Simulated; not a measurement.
# FH3O2SeZr: single points with varied inputs, part 2 of 2

Gaussian basis; the settings change from run to run. Earlier steps stand in the parts before.

## Step 6: revPBE/def2-SVP

Options: charge +1, multiplicity 2, high accuracy.

in.yaml

```yaml
crystal:
  periodic: [false, false, false]
  atoms:
    - {symbol: O, position_ang: [-0.602243, 1.612458, -0.225837]}
    - {symbol: Zr, position_ang: [0.085464, -0.159932, -0.344850]}
    - {symbol: O, position_ang: [1.971299, -0.275140, -0.132402]}
    - {symbol: F, position_ang: [-0.437918, -0.874602, -2.035986]}
    - {symbol: Se, position_ang: [-0.893577, -1.592567, 1.598942]}
    - {symbol: H, position_ang: [-0.795836, 2.532169, -0.069935]}
    - {symbol: H, position_ang: [2.912616, -0.146007, -0.056629]}
    - {symbol: H, position_ang: [-2.239804, -1.096378, 1.266718]}
basis:
  gaussian: {orbitals: def2-SVP}
total_charge: 1
magnetization: {spin_polarized: true, initial_magnetization: 1}
hamiltonian: {xc: {name: revPBE}}
accuracy: high
output: {forces: true}
```

Launch:

```sh
dft run in.yaml --threads 4 --pin off --events-out ev --progress --plain --max-ram 10444MiB
```

Log:

```text
Functional definition: revPBE
  name "revPBE"
  cite "Zhang & Yang, Phys. Rev. Lett. 80, 890 (1998) doi:10.1103/PhysRevLett.80.890"
  cite "Perdew, Burke & Ernzerhof, Phys. Rev. Lett. 77, 3865 (1996) doi:10.1103/PhysRevLett.77.3865"
  parameter kappa = 1.245
  parameter beta = 0.06672455060314922
  exchange = pbe_x(kappa = kappa, mu = beta*pi^2/3)
  correlation = pbe_c(beta = beta)
2496 factors; integrals over basis functions are off by at most 1.1e-8 eV
mean field evaluation 1: about -73439.9822 eV, gradient 8.8e1 eV
mean field evaluation 2: about -72970.2589 eV, gradient 2.9e2 eV
mean field evaluation 4: about -73456.8059 eV, gradient 5.8e1 eV
mean field evaluation 8: about -73468.4009 eV, gradient 3.2e0 eV
mean field evaluation 16: about -73468.4459 eV, gradient 3.0e-3 eV
mean field evaluation 32: about -73462.2238 eV, gradient 2.6e1 eV
mean field -73468.44590470 eV, -2699.9155882967 hartree, gradient 3.5e-8 eV, S^2 0.752673; 6 other end points of the search recorded, 0 dependent functions left out
the calculation of the forces begins
reference -73468.44591322 eV, -2699.9155886098 hartree; 37, 36 occupied and 83, 84 virtual orbitals, 2496 factors
Total energy: -73468.44591322 eV, -2699.9155886098 hartree
Atom 0 at    -0.602243     1.612458    -0.225837 Å, force     0.010983    -1.140036     0.323323 eV/Å
Atom 1 at     0.085464    -0.159932    -0.344850 Å, force     1.291871     1.199934    -2.296813 eV/Å
Atom 2 at     1.971299    -0.275140    -0.132402 Å, force    -1.317408    -0.224727     0.170398 eV/Å
Atom 3 at    -0.437918    -0.874602    -2.035986 Å, force    -0.043375    -0.098674     0.265613 eV/Å
Atom 4 at    -0.893577    -1.592567     1.598942 Å, force    -0.316491    -1.134872     1.546263 eV/Å
Atom 5 at    -0.795836     2.532169    -0.069935 Å, force    -0.161905     1.155159     0.031128 eV/Å
Atom 6 at     2.912616    -0.146007    -0.056629 Å, force     1.093579     0.158663     0.007904 eV/Å
Atom 7 at    -2.239804    -1.096378     1.266718 Å, force    -0.557254     0.084552    -0.047816 eV/Å
Dipole moment:    -0.022229     0.290327     0.674294 e Å
```

It took 12 s on 4 threads of Arm Neoverse V1, shared host; peak memory 0.51 GiB.

Largest force 2.896 eV/Å, ⟨S²⟩ 0.753.

## Step 7: PBE-QIDH/STO-3G

Changes to in.yaml since step 6:

```diff
@@ -12,7 +12,4 @@
 basis:
-  gaussian: {orbitals: def2-SVP}
-total_charge: 1
-magnetization: {spin_polarized: true, initial_magnetization: 1}
-hamiltonian: {xc: {name: revPBE}}
-accuracy: high
+  gaussian: {orbitals: STO-3G}
+hamiltonian: {xc: {name: PBE-QIDH}}
 output: {forces: true}
```

Launched as before.

Log:

```text
Functional definition: PBE-QIDH
  name "PBE-QIDH"
  cite "Brémond, Sancho-García, Pérez-Jiménez & Adamo, J. Chem. Phys. 141, 031101 (2014) doi:10.1063/1.4890314"
  cite "Perdew, Burke & Ernzerhof, Phys. Rev. Lett. 77, 3865 (1996) doi:10.1103/PhysRevLett.77.3865"
  parameter a = 3^(-1/3)
  parameter c = 1/3
  exchange = (1 - a)*pbe_x + a*exact_x
  correlation = (1 - c)*pbe_c + c*(mp2_os + mp2_ss)
771 factors; integrals over basis functions are off by at most 5.7e-5 eV
mean field evaluation 1: about -166725.8031 eV, gradient 3.0e1 eV
mean field evaluation 2: about -166725.8104 eV, gradient 3.0e1 eV
mean field evaluation 4: about -166729.0208 eV, gradient 2.0e0 eV
mean field evaluation 8: about -166729.0342 eV, gradient 1.4e-1 eV
mean field evaluation 16: about -166729.0343 eV, gradient 5.1e-6 eV
mean field -166729.03430303 eV, -6127.1789976380 hartree, gradient 6.6e-6 eV, S^2 0.000000; 0 other end points of the search recorded, 0 dependent functions left out
26 core orbitals not correlated: weight in the atoms' cores, before any rotation towards them, 0.999 or more for the frozen orbitals, at most 0.000 for the correlated occupied ones
reference -166729.03431144 eV, -6127.1789979470 hartree; 25, 25 occupied and 12, 12 virtual orbitals, 771 factors
second order -8.45823804 eV of doubles, -0.00000000 eV of singles
the calculation of the forces begins
Total energy: -166731.85372412 eV, -6127.2826094520 hartree
Atom 0 at    -0.602243     1.612458    -0.225837 Å, force     1.145393    -4.605385    -0.579141 eV/Å
Atom 1 at     0.085464    -0.159932    -0.344850 Å, force     0.881756     0.956812    -0.067174 eV/Å
Atom 2 at     1.971299    -0.275140    -0.132402 Å, force    -4.718179    -0.303342    -0.530400 eV/Å
Atom 3 at    -0.437918    -0.874602    -2.035986 Å, force     0.401243     0.578370     1.329453 eV/Å
Atom 4 at    -0.893577    -1.592567     1.598942 Å, force    -0.247513     0.699907    -0.883738 eV/Å
Atom 5 at    -0.795836     2.532169    -0.069935 Å, force    -0.473332     2.514504     0.381426 eV/Å
Atom 6 at     2.912616    -0.146007    -0.056629 Å, force     2.564060     0.381113     0.171652 eV/Å
Atom 7 at    -2.239804    -1.096378     1.266718 Å, force     0.446572    -0.221979     0.177924 eV/Å
Dipole moment:     0.326225     0.744834    -0.318381 e Å
```

Wall time 3.3 s (4 threads of Arm Neoverse V1, shared host).

Largest force 4.781 eV/Å, dipole 4.19 D.

## Step 8: B97M-V/cc-pVTZ-DK

Changes to in.yaml since step 7:

```diff
@@ -12,4 +12,4 @@
 basis:
-  gaussian: {orbitals: STO-3G}
-hamiltonian: {xc: {name: PBE-QIDH}}
+  gaussian: {orbitals: cc-pVTZ-DK}
+hamiltonian: {xc: {name: B97M-V}}
 output: {forces: true}
```

Launched as before.

Log:

```text
Functional definition: B97M-V
  name "B97M-V"
  cite "Mardirossian & Head-Gordon, J. Chem. Phys. 142, 074111 (2015) doi:10.1063/1.4907719"
  cite "Becke, J. Chem. Phys. 107, 8554 (1997) doi:10.1063/1.475007"
  cite "Vydrov & Van Voorhis, J. Chem. Phys. 133, 244103 (2010) doi:10.1063/1.3521275"
  # Of w^i u^j: cxij and so on, Table III.
  parameter cx00 = 1.000
  parameter cx01 = 1.308
  parameter cx02 = 1.901
  parameter cx10 = 0.416
  parameter cx11 = 3.070
  parameter css00 = 1.000
  parameter css02 = -1.855
  parameter css10 = -5.668
  parameter css32 = -20.497
  parameter css42 = -20.364
  parameter cos00 = 1.000
  parameter cos01 = 1.573
  parameter cos03 = -6.298
  parameter cos10 = 2.535
  parameter cos32 = -6.427
  parameter b = 6.0
  parameter c = 0.01
  gx(w, u) = cx00 + cx01*u + cx02*u^2 + (cx10 + cx11*u)*w
  gss(w, u) = css00 + css02*u^2 + css10*w + (css32*w^3 + css42*w^4)*u^2
  gos(w, u) = cos00 + cos01*u + cos03*u^3 + cos10*w + cos32*w^3*u^2
  exchange = spin_sum(e_x_unif_s*gx(b97_w, b97_u_x))
  correlation = spin_sum(e_c_pw_mod_same_spin*gss(b97_w, b97_u_same))
      + integral(e_c_pw_mod_opposite_spin*gos(b97_w_opposite, b97_u_opposite)) + vv10(b, c)
1576 factors; their error is unknown
mean field evaluation 1: about -170860.0605 eV, gradient 9.4e1 eV
mean field evaluation 2: about -170737.1976 eV, gradient 2.6e2 eV
mean field evaluation 4: about -170873.2541 eV, gradient 2.0e1 eV
mean field evaluation 8: about -170874.3100 eV, gradient 4.7e-1 eV
mean field evaluation 16: about -170874.2776 eV, gradient 4.3e-4 eV
mean field -170874.27759040 eV, -6279.5138787020 hartree, gradient 2.2e-5 eV, S^2 0.000000; 0 other end points of the search recorded, 0 dependent functions left out
the calculation of the forces begins
reference -170874.27770118 eV, -6279.5138827728 hartree; 51, 51 occupied and 201, 201 virtual orbitals, 1576 factors
Total energy: -170874.27770118 eV, -6279.5138827728 hartree
Relativity: scalar
Atom 0 at    -0.602243     1.612458    -0.225837 Å, force    -0.087212     0.225934     0.010221 eV/Å
Atom 1 at     0.085464    -0.159932    -0.344850 Å, force    -0.012387     0.006960    -0.048360 eV/Å
Atom 2 at     1.971299    -0.275140    -0.132402 Å, force     0.245286    -0.023002     0.024726 eV/Å
Atom 3 at    -0.437918    -0.874602    -2.035986 Å, force    -0.008441    -0.004856    -0.014904 eV/Å
Atom 4 at    -0.893577    -1.592567     1.598942 Å, force    -0.112585    -0.029242     0.050930 eV/Å
Atom 5 at    -0.795836     2.532169    -0.069935 Å, force     0.044141    -0.149994    -0.018692 eV/Å
Atom 6 at     2.912616    -0.146007    -0.056629 Å, force    -0.158521    -0.001456    -0.014543 eV/Å
Atom 7 at    -2.239804    -1.096378     1.266718 Å, force     0.089720    -0.024345     0.010621 eV/Å
Dipole moment:     0.377916     0.638509     0.024224 e Å
```

Wall time 22 s (4 threads of Arm Neoverse V1, shared host); peak memory 0.58 GiB.

Largest force 0.248 eV/Å, dipole 3.57 D.

## Step 9: CCSD(T)/STO-3G

This run has relativity set to none, the search for lower states set to full.

Changes to in.yaml since step 8:

```diff
@@ -12,4 +12,5 @@
 basis:
-  gaussian: {orbitals: cc-pVTZ-DK}
-hamiltonian: {xc: {name: B97M-V}}
-output: {forces: true}
+  gaussian: {orbitals: STO-3G}
+hamiltonian: {xc: {name: HF}, pseudopotentials: {relativity: none}}
+correlation: {method: ccsd_t}
+scf: {lower_state_search: full}
```

Same command.

Log:

```text
Functional definition: HF
  name "HF"
  cite "Fock, Z. Phys. 61, 126 (1930) doi:10.1007/BF01340294"
  parent pbe
  exchange = exact_x
  correlation = 0
771 factors; integrals over basis functions are off by at most 5.7e-5 eV
mean field evaluation 1: about -166654.0685 eV, gradient 3.4e1 eV
mean field evaluation 2: about -166654.1050 eV, gradient 3.4e1 eV
mean field evaluation 4: about -166658.2684 eV, gradient 2.1e0 eV
mean field evaluation 8: about -166658.2844 eV, gradient 4.2e-4 eV
mean field evaluation 16: about -166658.2336 eV, gradient 7.3e-2 eV
mean field evaluation 32: about -166658.2844 eV, gradient 1.9e-6 eV
mean field -166658.28440787 eV, -6124.5789869467 hartree, gradient 3.2e-6 eV, S^2 0.000000; 3 other end points of the search recorded, 0 dependent functions left out
26 core orbitals not correlated: weight in the atoms' cores, before any rotation towards them, 1.000 or more for the frozen orbitals, at most 0.000 for the correlated occupied ones
reference -166658.28440787 eV, -6124.5789869467 hartree; 25, 25 occupied and 12, 12 virtual orbitals, 771 factors
second order -6.72415067 eV of doubles, -0.00000000 eV of singles
cycle   1  -6.48748917 eV  change    2.4e-1 eV  update   1.9e-1
cycle   2  -7.14015637 eV  change   -6.5e-1 eV  update   6.6e-2
cycle   3  -7.23064486 eV  change   -9.0e-2 eV  update   3.1e-2
cycle   4  -7.24242404 eV  change   -1.2e-2 eV  update   6.9e-3
cycle   5  -7.24386189 eV  change   -1.4e-3 eV  update   2.3e-3
cycle   6  -7.24343207 eV  change    4.3e-4 eV  update   7.7e-4
cycle   7  -7.24304548 eV  change    3.9e-4 eV  update   2.8e-4
cycle   8  -7.24305331 eV  change   -7.8e-6 eV  update   9.6e-5
cycle   9  -7.24308848 eV  change   -3.5e-5 eV  update   3.0e-5
perturbative correction -0.67600352 eV, -0.0248426712 hartree
Total energy: -166666.20349987 eV, -6124.8700082100 hartree
```

It took 1.3 s on 4 threads of Arm Neoverse V1, shared host.

T1 0.019.

## Step 10: All runs side by side

| level | charge | multiplicity | geometry | functions | energy (eV) | time |
| --- | --- | --- | --- | --- | --- | --- |
| HSE06/def2-SVP | 1 | 2 | relaxed | 120 | -74061.522 | 5.5 s |
| CCSD(T)/def2-mTZVP | 0 | 1 | relaxed | 145 | -73429.579 | 45 s |
| PBE0-DH/def2-TZVP | -1 | 2 | relaxed | 199 | -73481.176 | 89 s |
| PBEsol/def2-SVP | 0 | 1 | shaken | 120 | -73397.922 | 1.6 s |
| revPBE/def2-SVP | 1 | 2 | relaxed | 120 | -73468.446 | 12 s |
| PBE-QIDH/STO-3G | 0 | 1 | relaxed | 63 | -166731.854 | 3.3 s |
| B97M-V/cc-pVTZ-DK | 0 | 1 | relaxed | 252 | -170874.278 | 22 s |
| CCSD(T)/STO-3G | 0 | 1 | relaxed | 63 | -166666.203 | 1.3 s |

## Step 11: Summary of results

The summary covers parts 1 to 2.

```
                                         quantity                    value
                                             runs                        8
                                         quickest    CCSD(T)/STO-3G, 1.3 s
                                          slowest  PBE0-DH/def2-TZVP, 89 s
spread of total energies, same state and geometry               97444.7 eV
                  dipole, same state and geometry           3.57 to 4.19 D
```

What this shows: PBE0-DH/def2-TZVP took 68 times as long as CCSD(T)/STO-3G. The jobs differ in tasks and options as well as level. The totals spread over 97445 eV; they can't be compared across methods or bases. Some of these runs are scalar-relativistic and others not, which shifts the totals of all-electron atoms past neon by eV; core potentials, where a basis has them, take the core out of the total altogether. At the PBE0-D4/def2-TZVP geometry and in the same state, runs without warnings or point charges leave forces up to 4.78 eV/Å (PBE-QIDH/STO-3G), against 13.7 eV/Å where the atoms were moved.
